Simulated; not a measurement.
# Ionisation of Be: one atom, several choices of functional

How much does the choice of functional matter for taking an electron from Be? Both Be ([He] 2s2) and Be⁺ ([He] 2s1) are run for each choice.

Method: non-relativistic Kohn-Sham, spin-unpolarised, spherical densities, point nucleus. Code: a radial shooting solver on a logarithmic mesh, Libxc functionals.

2 further runs of the same task are left out: 2 that didn't finish.

## 1. The system

- element: beryllium (Z = 4)
- charge: 0
- electrons: 4
- configuration: [He] 2s2
- ion: Be⁺, [He] 2s1
- choices: B86b exchange with PBE correlation; HCTH/407; BP86; exchange-only LDA; LDA (Slater exchange, VWN5 correlation); exchange-only B88; LDA (Slater exchange, Perdew-Wang correlation)

The outer shells:

Be
```
[He] core
2s [↑↓]
```

Be⁺
```
[He] core
2s [↑ ]
```

## 2. B86b exchange with PBE correlation: Be

The run's settings:

```text
Z 4
configuration [He] 2s2
relativity non-relativistic
functional b86_mgc,pbe
spin unpolarised
nucleus point
```

## 3. B86b exchange with PBE correlation: Be⁺

The run's settings:

```text
Z 4
configuration [He] 2s1
relativity non-relativistic
functional b86_mgc,pbe
spin unpolarised
nucleus point
```

## 4. HCTH/407: Be

The run's settings:

```text
Z 4
configuration [He] 2s2
relativity non-relativistic
functional hcth_407
spin unpolarised
nucleus point
```

## 5. HCTH/407: Be⁺

The run's settings:

```text
Z 4
configuration [He] 2s1
relativity non-relativistic
functional hcth_407
spin unpolarised
nucleus point
```

## 6. BP86: Be

The run's settings:

```text
Z 4
configuration [He] 2s2
relativity non-relativistic
functional b88,p86
spin unpolarised
nucleus point
```

## 7. BP86: Be⁺

The run's settings:

```text
Z 4
configuration [He] 2s1
relativity non-relativistic
functional b88,p86
spin unpolarised
nucleus point
```

## 8. exchange-only LDA: Be

The run's settings:

```text
Z 4
configuration [He] 2s2
relativity non-relativistic
functional lda,
spin unpolarised
nucleus point
```

## 9. exchange-only LDA: Be⁺

The run's settings:

```text
Z 4
configuration [He] 2s1
relativity non-relativistic
functional lda,
spin unpolarised
nucleus point
```

## 10. LDA (Slater exchange, VWN5 correlation): Be

The run's settings:

```text
Z 4
configuration [He] 2s2
relativity non-relativistic
functional lda,vwn5
spin unpolarised
nucleus point
```

## 11. LDA (Slater exchange, VWN5 correlation): Be⁺

The run's settings:

```text
Z 4
configuration [He] 2s1
relativity non-relativistic
functional lda,vwn5
spin unpolarised
nucleus point
```

## 12. exchange-only B88: Be

The run's settings:

```text
Z 4
configuration [He] 2s2
relativity non-relativistic
functional b88,
spin unpolarised
nucleus point
```

## 13. exchange-only B88: Be⁺

The run's settings:

```text
Z 4
configuration [He] 2s1
relativity non-relativistic
functional b88,
spin unpolarised
nucleus point
```

## 14. LDA (Slater exchange, Perdew-Wang correlation): Be

The run's settings:

```text
Z 4
configuration [He] 2s2
relativity non-relativistic
functional lda,pw
spin unpolarised
nucleus point
```

## 15. LDA (Slater exchange, Perdew-Wang correlation): Be⁺

The run's settings:

```text
Z 4
configuration [He] 2s1
relativity non-relativistic
functional lda,pw
spin unpolarised
nucleus point
```

What does the calculation give? Wanted: for each run, functional; E(Be); Δ-SCF; −ε(HOMO); <r> HOMO; error.

As calculated:

```
                                    functional  E(Be) (hartree)  Δ-SCF (eV)  −ε(HOMO) (eV)  <r> HOMO (bohr)  error (eV)
            B86b exchange with PBE correlation        -14.65315       9.578          5.632            2.599       +0.26
                                      HCTH/407        -14.67434       9.661          5.749            2.616       +0.34
                                          BP86        -14.65944       9.638          5.703            2.604       +0.32
                             exchange-only LDA        -14.22329       8.487          4.627            2.682       -0.84
       LDA (Slater exchange, VWN5 correlation)        -14.44721       9.511          5.599            2.620       +0.19
                             exchange-only B88        -14.56636       8.877          4.937            2.641       -0.45
LDA (Slater exchange, Perdew-Wang correlation)        -14.44647       9.512          5.599            2.620       +0.19
```

The NIST Atomic Spectra Database lists 9.323 eV (measured). Nearest is LDA (Slater exchange, VWN5 correlation) (+0.19 eV off), farthest exchange-only LDA (-0.84 eV). The ionisation energies span 1.17 eV, the total energies of Be 12.3 eV: most of the change in the total cancels in the difference. Spin polarisation and multiplet splitting are left out, so open shells lie too high by an amount that depends on their filling.

**Sources of the measured values.**

NIST Atomic Spectra Database reports: ionisation energy of Be 9.3227 eV.

Cost: 14 timed runs behind this took 0.03 to 0.05 s of wall time each (median 0.04 s), on one thread (processor not recorded).
